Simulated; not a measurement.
# Al2CrN3: what a guessed cell relaxes into, part 2 of 2

The task: take a trial cell of Al2CrN3 to zero force and stress.

DFT PBE, scalar-relativistic, plane waves, PAW. The steps go on from the part before.

**4. Full relaxation**

The end of the coarse run is made exact in the group found at a tolerance of 0.06 Å and reduced to its primitive cell.

Contents of input.yaml:

```yaml
crystal:
  lattice:
    - [3.108798866, 0.0, 0.0]
    - [-1.554399433, 2.6922987932, 0.0]
    - [0.0, 0.0, 7.6952721702]
  atoms:
    - { symbol: Al, position: [0.0, 0.0, 0.9988718128] }
    - { symbol: Al, position: [0.6666666667, 0.3333333333, 0.3288755619] }
    - { symbol: Cr, position: [0.3333333333, 0.6666666667, 0.6682414923], spin: 1.74 }
    - { symbol: "N", position: [0.3333333333, 0.6666666667, 0.9235556265] }
    - { symbol: "N", position: [0.6666666667, 0.3333333333, 0.5811017554] }
    - { symbol: "N", position: [0.0, 0.0, 0.2493537512] }
basis:
  ecutwfc: 420
kpoints:
  mp_grid: { grid: [12, 12, 6] }
hamiltonian:
  xc: pbe
scf:
  occupations: { method: gaussian, width: 0.1 }
output:
  forces: true
  stress: true
  eigenvalues: true
  populations: true
  write_density: true
  write_potential: true
  elf: true
  volumetric_format: npy
magnetization:
  spin_polarized: true
relax:
  adjacent_minimum: "off"
  f_tol: 0.01
  max_steps: 80
  cell: { stress_tol: 0.05 }
```

Run with:

```bash
dft run input.yaml --threads 1 --pin off --max-ram 2560MiB --backend cpu --events-out ev --progress --plain --runs-dir out
```

The program printed:

```text
Warning: RAYON_NUM_THREADS=1 ignored (pool sized by the plan → 1); use --threads N
Engine: dft, x86_64-unknown-linux-gnu
Pseudopotentials: kind: paw
Pseudopotential: Al, paw, valence charge 3, recommended cutoff 420 eV (normal), Al.paw
Pseudopotential: Cr, paw, valence charge 14, recommended cutoff 420 eV (normal), Cr.paw
Pseudopotential: N, paw, valence charge 5, recommended cutoff 420 eV (normal), N.paw
Functional definition: PBE
  parameter kappa = 0.804
  parameter beta = 0.06672455060314922
  exchange = pbe_x(kappa = kappa, mu = beta*pi^2/3)
  correlation = pbe_c(beta = beta)
Crystal: 6 atoms, lattice volume = 64.408 Å³
Basis set: ecut = 420 eV, 1249 PW (Γ), exchange–correlation on 48×48×108 points (8 copies of the dense FFT grid, shifted against one another)
Bands: 25, of which v1, the nominal top of the filled ones, is band 18 counted from 1 (17 counted from 0)
Symmetry: 6 space group operations
Space group: P3m1 (ITA 156), of the structure as read, at distance tolerance 4.0e-5 Å
Magnetic group: BNS 156.49 (UNI 1279), of the structure as read, at distance tolerance 4.0e-5 Å
k-points: 100 of 864 (time reversal used)
Non-local potential: Al, projectors of the file, l = 0: 2, l = 1: 2, l = 2: 1
Non-local potential: Cr, projectors of the file, l = 0: 3, l = 1: 2, l = 2: 3, l = 3: 1
Non-local potential: N, projectors of the file, l = 0: 2, l = 1: 2, l = 2: 1
PAW form: soft (Blöchl's): semilocal exchange-correlation on the pseudo side does not see the compensation charge
PAW one-centre angular grid: Al, 110 points (default); XC on 64 Gauss nodes
PAW one-centre angular grid: Cr, 590 points (default); XC on 64 Gauss nodes
PAW one-centre angular grid: N, 110 points (default); XC on 64 Gauss nodes
Initial density: superposition of atomic densities (chi_scale 0.1, normalization cell, long waves kept (reshape's long-wave potential 0.79 eV rms))
Starting moments: Σ|m| = 1.74 μB on 1 of 6 sites
Initial wavefunctions: pseudopotential atomic-orbital guess
Functional: x = pbe(κ = 0.804, μ = 0.2195149727645171), c = pbe(β = 0.06672455060314922)
SCF iter   1: F=—  HF=-5613.752317 eV  |F-HF|=—  |Δ(HF+E_count)|=         —  Δρ=6.17e-2 (↑5.83e-2 ↓6.17e-2)  dr2=1.11e1  dr2_m=1.64e-1  M=1.723 μB ∫|m|=1.809 μB  β_m=0.30  ethr=3.10e-3  ⟨swp⟩=5.8  Hψ=22155  notcnv=0
Mixer restart at iter 1: flushing history
preconditioner: auto → Kerker (q_TF=auto, 2.465 Å⁻¹)  [metal: Δε(μ)=0.004 eV  Ē_g=11.037 eV  σ=0.100 eV  W_gap=0.02  n_scr=12 (ndim 8)  ℏωp=24.0 eV  f_vac=0.000  D(μ)=2.43/eV (n_scr^D=24)]
spin=Collinear: Kerker preconditioning applied to the charge; magnetization (m = ρ↑ − ρ↓) channel mixes plain (no charge-response kernel on spin).
SCF iter   2: F=—  HF=-5611.656384 eV  |F-HF|=—  |Δ(HF+E_count)|=    2.10e0  Δρ=3.52e-2 (↑3.52e-2 ↓3.50e-2)  dr2=4.14e0  dr2_m=1.17e-1  M=1.751 μB ∫|m|=1.862 μB  β_m=0.47  ethr=3.10e-3  ⟨swp⟩=2.1  Hψ=10240  notcnv=0  defer=411
SCF iter   3: F=—  HF=-5610.663803 eV  |F-HF|=—  |Δ(HF+E_count)|=   9.93e-1  Δρ=1.52e-2 (↑1.52e-2 ↓1.44e-2)  dr2=1.02e0  dr2_m=2.43e-2  M=1.799 μB ∫|m|=1.944 μB  β_m=0.68  ethr=3.10e-3  ⟨swp⟩=2.1  Hψ=9831  notcnv=0  defer=382
SCF iter   4: F=—  HF=-5610.519088 eV  |F-HF|=—  |Δ(HF+E_count)|=   1.45e-1  Δρ=7.48e-3 (↑7.48e-3 ↓3.76e-3)  dr2=3.26e-1  dr2_m=6.45e-3  M=1.880 μB ∫|m|=2.047 μB  β_m=0.68  ethr=2.91e-3  ⟨swp⟩=2.0  Hψ=6361  notcnv=0  defer=380
SCF iter   5: F=—  HF=-5610.464043 eV  |F-HF|=—  |Δ(HF+E_count)|=   5.50e-2  Δρ=3.88e-3 (↑3.11e-3 ↓3.88e-3)  dr2=7.84e-2  dr2_m=1.31e-3  M=1.947 μB ∫|m|=2.120 μB  β_m=0.84  ethr=9.31e-4  ⟨swp⟩=2.1  Hψ=7498  notcnv=0  defer=348
SCF iter   6: F=—  HF=-5610.466525 eV  |F-HF|=—  |Δ(HF+E_count)|=         —  Δρ=3.82e-3 (↑3.38e-3 ↓3.82e-3)  dr2=8.83e-3  dr2_m=6.50e-3  M=2.087 μB ∫|m|=2.271 μB  β_m=0.84  ethr=2.24e-4  ⟨swp⟩=2.2  Hψ=7963  notcnv=0  defer=348
Mixer restart at iter 6: flushing history
SCF iter   7: F=—  HF=-5610.465582 eV  |F-HF|=—  |Δ(HF+E_count)|=   9.43e-4  Δρ=2.41e-3 (↑2.41e-3 ↓1.82e-3)  dr2=3.92e-3  dr2_m=2.33e-3  M=2.127 μB ∫|m|=2.317 μB  β_m=0.92  ethr=2.52e-5  ⟨swp⟩=2.1  Hψ=7572  notcnv=0  defer=348
SCF iter   8: F=—  HF=-5610.464849 eV  |F-HF|=—  |Δ(HF+E_count)|=         —  Δρ=1.02e-3 (↑1.02e-3 ↓6.77e-4)  dr2=1.72e-3  dr2_m=3.57e-5  M=2.158 μB ∫|m|=2.355 μB  β_m=0.92  ethr=1.12e-5  ⟨swp⟩=2.0  Hψ=9224  notcnv=0  defer=347
Mixer restart at iter 8: flushing history
SCF iter   9: F=—  HF=-5610.465183 eV  |F-HF|=—  |Δ(HF+E_count)|=   3.34e-4  Δρ=1.37e-3 (↑1.37e-3 ↓3.19e-4)  dr2=1.38e-3  dr2_m=3.03e-4  M=2.174 μB ∫|m|=2.373 μB  β_m=0.73  ethr=4.91e-6  ⟨swp⟩=2.0  Hψ=9540  notcnv=0  defer=338
SCF iter  10: F=—  HF=-5610.464867 eV  |F-HF|=—  |Δ(HF+E_count)|=   3.16e-4  Δρ=2.35e-4 (↑1.91e-4 ↓2.35e-4)  dr2=3.17e-4  dr2_m=1.30e-5  M=2.169 μB ∫|m|=2.368 μB  β_m=0.86  ethr=3.95e-6  ⟨swp⟩=2.0  Hψ=8151  notcnv=0  defer=337
SCF iter  11: F=—  HF=-5610.464815 eV  |F-HF|=—  |Δ(HF+E_count)|=   5.20e-5  Δρ=1.86e-4 (↑1.86e-4 ↓1.02e-4)  dr2=8.69e-5  dr2_m=8.41e-6  M=2.176 μB ∫|m|=2.376 μB  β_m=0.92  ethr=9.05e-7  ⟨swp⟩=2.4  Hψ=6887  notcnv=0  defer=337
SCF iter  12: F=—  HF=-5610.464962 eV  |F-HF|=—  |Δ(HF+E_count)|=   1.47e-4  Δρ=2.67e-5 (↑2.35e-5 ↓2.67e-5)  dr2=2.48e-6  dr2_m=7.82e-8  M=2.180 μB ∫|m|=2.380 μB  β_m=0.96  ethr=2.48e-7  ⟨swp⟩=2.1  Hψ=7033  notcnv=0  defer=337
SCF iter  13: F=—  HF=-5610.464962 eV  |F-HF|=—  |Δ(HF+E_count)|=   1.08e-7  Δρ=1.70e-5 (↑9.25e-6 ↓1.70e-5)  dr2=1.13e-6  dr2_m=2.30e-8  M=2.180 μB ∫|m|=2.380 μB  β_m=0.98  ethr=7.08e-9  ⟨swp⟩=2.3  Hψ=7182  notcnv=0  defer=337
SCF iter  14: F=—  HF=-5610.464962 eV  |F-HF|=—  |Δ(HF+E_count)|=   1.04e-7  Δρ=1.33e-5 (↑1.33e-5 ↓5.66e-6)  dr2=2.24e-7  dr2_m=3.61e-8  M=2.179 μB ∫|m|=2.380 μB  β_m=0.99  ethr=3.23e-9  ⟨swp⟩=2.7  Hψ=8222  notcnv=0  defer=337
SCF iter  15: F=—  HF=-5610.464962 eV  |F-HF|=—  |Δ(HF+E_count)|=   1.98e-8  Δρ=6.95e-6 (↑6.95e-6 ↓2.28e-6)  dr2=4.68e-8  dr2_m=5.71e-9  M=2.179 μB ∫|m|=2.380 μB  β_m=0.99  ethr=6.41e-10  ⟨swp⟩=2.4  Hψ=6488  notcnv=0  defer=337
SCF iter  16: F=-5610.464962 eV  HF=-5610.464962 eV  |F-HF|=1.18e-9  |Δ(HF+E_count)|=   4.88e-9  Δρ=6.79e-7 (↑6.27e-7 ↓6.79e-7)  dr2=1.73e-9  dr2_m=5.47e-12  M=2.179 μB ∫|m|=2.380 μB  ethr=1.34e-10  ⟨swp⟩=11.2  Hψ=30962  notcnv=0
SCF 1 converged in 16 iterations: F = -5610.464962 eV  dr2 = 1.73e-9
relax step   1: F+E_penalty+E_count = -5610.46496159 eV  Δ(F+E_penalty+E_count) = +0.000e0 eV  max|allowed force component| = 1.434e-1 eV/Å  Δτ_max = 0.0000 Å  P = +0.412 GPa  Ω = 64.408 Å³  (16 SCF iters, dr2 threshold 1.00e-7 eV, accepted)
[... 15 lines left out ...]
relax step   2: F+E_penalty+E_count = -5610.46554282 eV  Δ(F+E_penalty+E_count) = -5.812e-4 eV  max|allowed force component| = 9.975e-2 eV/Å  Δτ_max = 0.0044 Å  P = +0.206 GPa  Ω = 64.480 Å³  energy of the carried Pulay correction = -2.198e-4 eV  (8 SCF iters, dr2 threshold 6.00e-7 eV, accepted)
[... 12 lines left out ...]
relax step   3: F+E_penalty+E_count = -5610.46580430 eV  Δ(F+E_penalty+E_count) = -2.615e-4 eV  max|allowed force component| = 2.048e-2 eV/Å  Δτ_max = 0.0075 Å  P = -0.061 GPa  Ω = 64.566 Å³  energy of the carried Pulay correction = -4.808e-4 eV  (8 SCF iters, dr2 threshold 6.00e-7 eV, accepted)
[... 12 lines left out ...]
relax step   4: F+E_penalty+E_count = -5610.46589561 eV  Δ(F+E_penalty+E_count) = -9.131e-5 eV  max|allowed force component| = 7.256e-3 eV/Å  Δτ_max = 0.0007 Å  P = +0.006 GPa  Ω = 64.542 Å³  energy of the carried Pulay correction = -4.104e-4 eV  (8 SCF iters, dr2 threshold 3.61e-8 eV, accepted)
[... 13 lines left out ...]
relax step   5: F+E_penalty+E_count = -5610.46632537 eV  Δ(F+E_penalty+E_count) = -4.298e-4 eV  max|allowed force component| = 7.194e-3 eV/Å  Δτ_max = 0.0000 Å  P = +0.017 GPa  Ω = 64.542 Å³  stress off target by 1.88e-2 GPa  SCF on the basis re-selected at this cell (its energy is not comparable with the rows above)  (9 SCF iters)
basis re-selected at this cell: Δ(F+E_penalty+E_count) = -4.298e-4 eV, ΔP = +0.011 GPa vs the last step (what re-selecting the basis moved, of the pressure what is left beyond the Pulay correction that the steps carried, after the strain that the cell walked since its last selection, with what the two solves' SCF thresholds leave and, on support functions, any second-order correction that the steps lacked; it is no measure of the basis error at this ecutwfc). This SCF's stress stands 1.88e-2 GPa from its target on what of the cell is left free (relax.cell.stress_tol is 5.00e-2 GPa) and its largest allowed force component is 7.19e-3 eV/Å (relax.f_tol is 1.00e-2 eV/Å): within both
SCF converged after 9 iterations
Magnetization: 2.2157 μB (18.6078 up, 16.3922 down)
Absolute magnetization: 2.4208 μB (∫|ρ↑−ρ↓|, with the PAW one-centre terms)
Spin contamination: 0.0364 ħ² per cell (⟨S²⟩ above its minimum at these occupations)
Per-site moments (μB) at R_I (Å): [(0.005869285682235742, 0.7784736985322772), (0.003776528724476838, 0.7821427999840868), (1.7378846247071005, 0.7928810094076744), (0.006256024668660585, 0.7784736985322772), (-0.06678440198193467, 0.7928810094076744), (0.0052080621227433115, 0.7821427999840868)]
Free energy (F): -5610.466325 eV
Harris-Foulkes:  -5610.466325 eV  (|F-HF|=6.37e-12)
Internal energy: -5610.456378 eV  (E = F + TS)
E sigma→0 (E₀):  -5610.461352 eV
Entropy (-TS):   -0.009947 eV (-1.658 meV/atom)
Fermi energy:    10.522327 eV
--- Per-component energies (eV) ---
  E_band       = -218.439326
  E_kinetic    = 787.995173
  E_local      = -3195.223625  (includes V_loc(G=0)·N_el)
  E_nonlocal   = 236.888070
  E_hartree    = 1362.492702
  E_xc         = -401.506389
  E_vxc        = -467.883966  (∫ρ·V_xc dr)
  E_paw        = -2513.004370  (= ΣΔE_a)
  E_vpaw       = -305.200922  (= ΣTr[D̂ρ^β])
  E_aug_tail   = 0.000693  (compensation charges beyond the density's cutoff)
  E_ewald      = -1888.098633
  E_smearing   = -0.009947  (= −TS)
  E_closure    = -0.000000  (closes the sum)
  Σ components = -5610.466325   (vs F -5610.466325, Δ=0.00e0)
--- Forces (eV/Å), atoms counted from 1 ---
  atom   1  Al     0.00000000    -0.00000000     0.00385049
  atom   2  Al     0.00000000    -0.00000000     0.00320619
  atom   3  Cr     0.00000000    -0.00000000     0.00498162
  atom   4  N      0.00000000    -0.00000000    -0.00719045
  atom   5  N      0.00000000     0.00000000     0.00126163
  atom   6  N      0.00000000     0.00000000    -0.00608974
  max |Σ_I F_I| component: 1.97e-5 eV/Å
--- Stress (GPa, compression-positive) ---
        0.018798       0.000000       0.000000
        0.000000       0.018798      -0.000000
        0.000000      -0.000000       0.012967
  P = ⅓ Tr σ = 0.0169 GPa (0.169 kbar)
--- Band table (eV; the first three rows and the last of 200) ---
  k-point 0 ↑: bands = ["-62.6125", "-34.0927", "-33.8683", "-33.8683", "-6.5077", "-5.3271", "-5.0751", "3.0804", "4.4715", "5.4443", "5.4443", "6.9705", "7.4494", "7.4494", "7.8586", "7.8586", "9.3981", "9.3981", "11.9469", "12.4792", "13.5009", "13.5009", "15.2285", "15.8905", "18.8094"]
  k-point 1 ↑: bands = ["-62.6125", "-34.0927", "-33.8684", "-33.8684", "-6.4744", "-5.5095", "-4.9182", "3.0090", "4.5685", "5.4444", "5.4444", "6.9243", "7.4422", "7.4422", "7.8675", "7.8675", "9.3966", "9.3966", "11.8356", "12.7132", "13.4985", "13.4985", "14.9809", "16.0299", "18.5555"]
  k-point 2 ↑: bands = ["-62.6125", "-34.0927", "-33.8684", "-33.8684", "-6.3887", "-5.7475", "-4.7502", "2.8848", "4.7504", "5.4448", "5.4448", "6.8263", "7.4287", "7.4287", "7.8849", "7.8849", "9.3935", "9.3935", "11.7100", "13.1669", "13.4941", "13.4941", "14.5083", "16.2042", "18.3195"]
  k-point 99 ↓: bands = ["-60.3861", "-31.8963", "-31.8089", "-31.7836", "-4.4141", "-4.2498", "-4.1225", "3.5912", "4.0512", "4.2148", "5.0571", "5.1368", "6.0627", "6.3443", "6.8439", "6.8968", "10.0540", "11.3388", "11.7082", "12.6627", "13.2742", "14.8943", "16.0580", "17.8127", "18.3986"]
--- Relaxed structure (4 steps of the walk, 4 accepted, 1 SCFs on fresh bases) ---
  F+E_penalty+E_count = -5610.46632537 eV   max|allowed force component| = 7.194e-3 eV/Å   (the final SCF, on the basis selected at the relaxed cell)
  cell:  # Å, volume = 64.5425 Å³
    - [3.1085588985341537, 7.966212425169067e-34, 3.983106212584534e-34]
    - [-1.5542794492670768, 2.6920909752907503, -4.1592809303467137e-32]
    - [0.0, -1.183135521205079e-31, 7.712528277173349]
  atoms:
    - { symbol: Al, position: [-2.4971061102078946e-34, -3.2389357473094275e-34, 0.9997113541222472] }
    - { symbol: Al, position: [0.6666666666666667, 0.33333333333333337, 0.32867514041833434] }
    - { symbol: Cr, position: [0.33333333333333337, 0.6666666666666667, 0.6687122084276461] }
    - { symbol: N, position: [0.33333333333333337, 0.6666666666666667, 0.9240508643875798] }
    - { symbol: N, position: [0.6666666666666667, 0.33333333333333337, 0.5794863669570042] }
    - { symbol: N, position: [1.8300598239225769e-34, 3.5568680906035974e-34, 0.24936406578718914] }
--- Löwdin populations: 6 sites ---
  site symbol       q [e]    m [muB]
     0     Al      1.9952     0.0247
     1     Al      1.9864     0.0273
     2     Cr     13.0597     2.2030
     3      N      5.9410     0.0114
     4      N      5.7727    -0.0841
     5      N      6.0200     0.0079
  spilling = 0.006430 (of n_electrons = 35.000000)
```

Wall time 8.5 min (1 thread of Intel Xeon at 2.50GHz (Skylake/Cascade Lake), shared host); peak memory 0.64 GiB.

The steps of the relaxation:

| step | energy from step 1 (eV/cell) | largest force component (eV/Å) | pressure (GPa) | volume (Å³) |
| --- | --- | --- | --- | --- |
| 1 | 0.0000 | 0.1434 | 0.41 | 64.41 |
| 2 | -0.0006 | 0.0998 | 0.21 | 64.48 |
| 3 | -0.0008 | 0.0205 | -0.06 | 64.57 |
| 4 | -0.0009 | 0.0073 | 0.01 | 64.54 |
| 5 | -0.0014 | 0.0072 | 0.02 | 64.54 |

Step 1 is the start. Step 5 repeats the geometry before it on a plane-wave basis chosen anew for that cell, so its energy need not be comparable with the rows above.

|  | before | after | change |
| --- | --- | --- | --- |
| a (Å) | 3.109 | 3.109 | 0.0 % |
| b (Å) | 3.109 | 3.109 | 0.0 % |
| c (Å) | 7.695 | 7.713 | +0.2 % |
| volume (Å³/atom) | 10.73 | 10.76 | +0.2 % |
| shortest distance (Å) | 1.886 | 1.887 | +0.1 % |
| space group (0.01 Å) | P3m1 | P3m1 | same |

The run keeps the 6 symmetry operations of the start, so it could not have lowered the symmetry.

Per atom:

| atom | moment in the atom's sphere (μB) | Löwdin electrons |
| --- | --- | --- |
| Al1 | 0.01 | 2.00 |
| Al2 | 0.00 | 1.99 |
| Cr3 | 1.74 | 13.06 |
| N4 | 0.01 | 5.94 |
| N5 | -0.07 | 5.77 |
| N6 | 0.01 | 6.02 |

The Löwdin counts miss 0.22 of the 35 electrons, which the atomic orbitals do not span, so they are no charges.

Density in a lattice plane of the grid's cell (edges 3.11 and 7.71 Å, at 0.000 of the third edge), which holds Al and N.

Ten even steps from ' ' (0.05 e/Å³) to '@' (3.56 e/Å³):
```
        ......      
        ......      
                    
                    
                    
        ......      
        ..::..      
        ..::..      
        ......      
                    
                    
                    
::....          ....
##**--..      ..--**
@@@@==..      ..==@@
%%**::..      ..::**
--::..          ..::
                    
                    
                    
```
Columns run along the first of these edges and rows up along the second, over one cell in 10 and 20 even steps from the bottom left corner. Atoms in the plane (fractional): Al at (1.00, 1.00), N at (0.00, 0.25).

ELF in the same plane.

Ten even steps from '0' (0.00) to '9' (0.88):
```
0038888830
0146777741
1124555421
1111222111
3211111112
3211111112
1211222112
0123444321
0014676410
0013565310
0001343100
4432111234
8886313688
6898515898
0598414895
6897313798
9985101589
8742101247
0002333200
0016777610
```
Columns run along the first of these edges and rows up along the second, over one cell in 10 and 20 even steps from the bottom left corner. Atoms in the plane (fractional): Al at (1.00, 1.00), N at (0.00, 0.25).

Both are smooth fields of the valence electrons: close to the nuclei they are not physical.

Spin density (up less down) in a lattice plane of the grid's cell (edges 3.11 and 7.71 Å, at 0.000 of the third edge), which holds Al and N.

Values in e/Å³, 12 rows by 6 columns:
```
0.00 0.00 0.00 0.00 0.00 0.00
0.00 0.00 0.00 0.00 0.00 0.00
0.01 0.01 0.05 0.10 0.05 0.01
0.01 0.02 0.05 0.09 0.05 0.02
0.00 0.01 0.03 0.03 0.03 0.01
0.00 0.00 0.00 0.01 0.00 0.00
0.00 0.00 0.00 0.00 0.00 0.00
0.00 0.00 0.00 0.00 0.00 0.00
0.01 0.00 0.00 0.00 0.00 0.00
0.00 0.00 0.00 0.00 0.00 0.00
0.00 0.00 0.00 0.00 0.00 0.00
0.00 0.00 0.01 0.01 0.01 0.00
```
Columns run along the first of these edges and rows up along the second, over one cell in 6 and 12 even steps from the bottom left corner. Atoms in the plane (fractional): Al at (1.00, 1.00), N at (0.00, 0.25).

Outside the cores ELF peaks at 0.89 on the N–Al line, 0.8 Å from N; 0.83 in the shell around N, 0.6 Å from N.

**5. Results**

The summary covers parts 1 to 2. Changes of volume or cell count from the first structure of part 1.

```
                                                              quantity                                                                       value
                                symmetry at the end (tolerance 0.05 Å)                                                  space group P3m1 (No. 156)
                                                     conventional cell  a = 3.109 Å, b = 3.109 Å, c = 7.713 Å, α = 90.00°, β = 90.00°, γ = 120.00°
                                                                volume                                                               10.76 Å³/atom
energy over the elements (uncorrected; H, N, O, F and Cl as molecules)                                                               -0.94 eV/atom
                                                       gap on the mesh                                                                none (metal)
                                                          total moment                                                                2.22 μB/cell
```

What this shows: The space group P3m1 (No. 156) is kept, and the volume per atom shrinks by 12.5 % from the first guess. It lies below the elements, which doesn't yet make it stable: competing phases were not computed in this session. No finished test with a distortion of lower symmetry is shown, so the end may be a saddle point. Other magnetic orders were not searched.
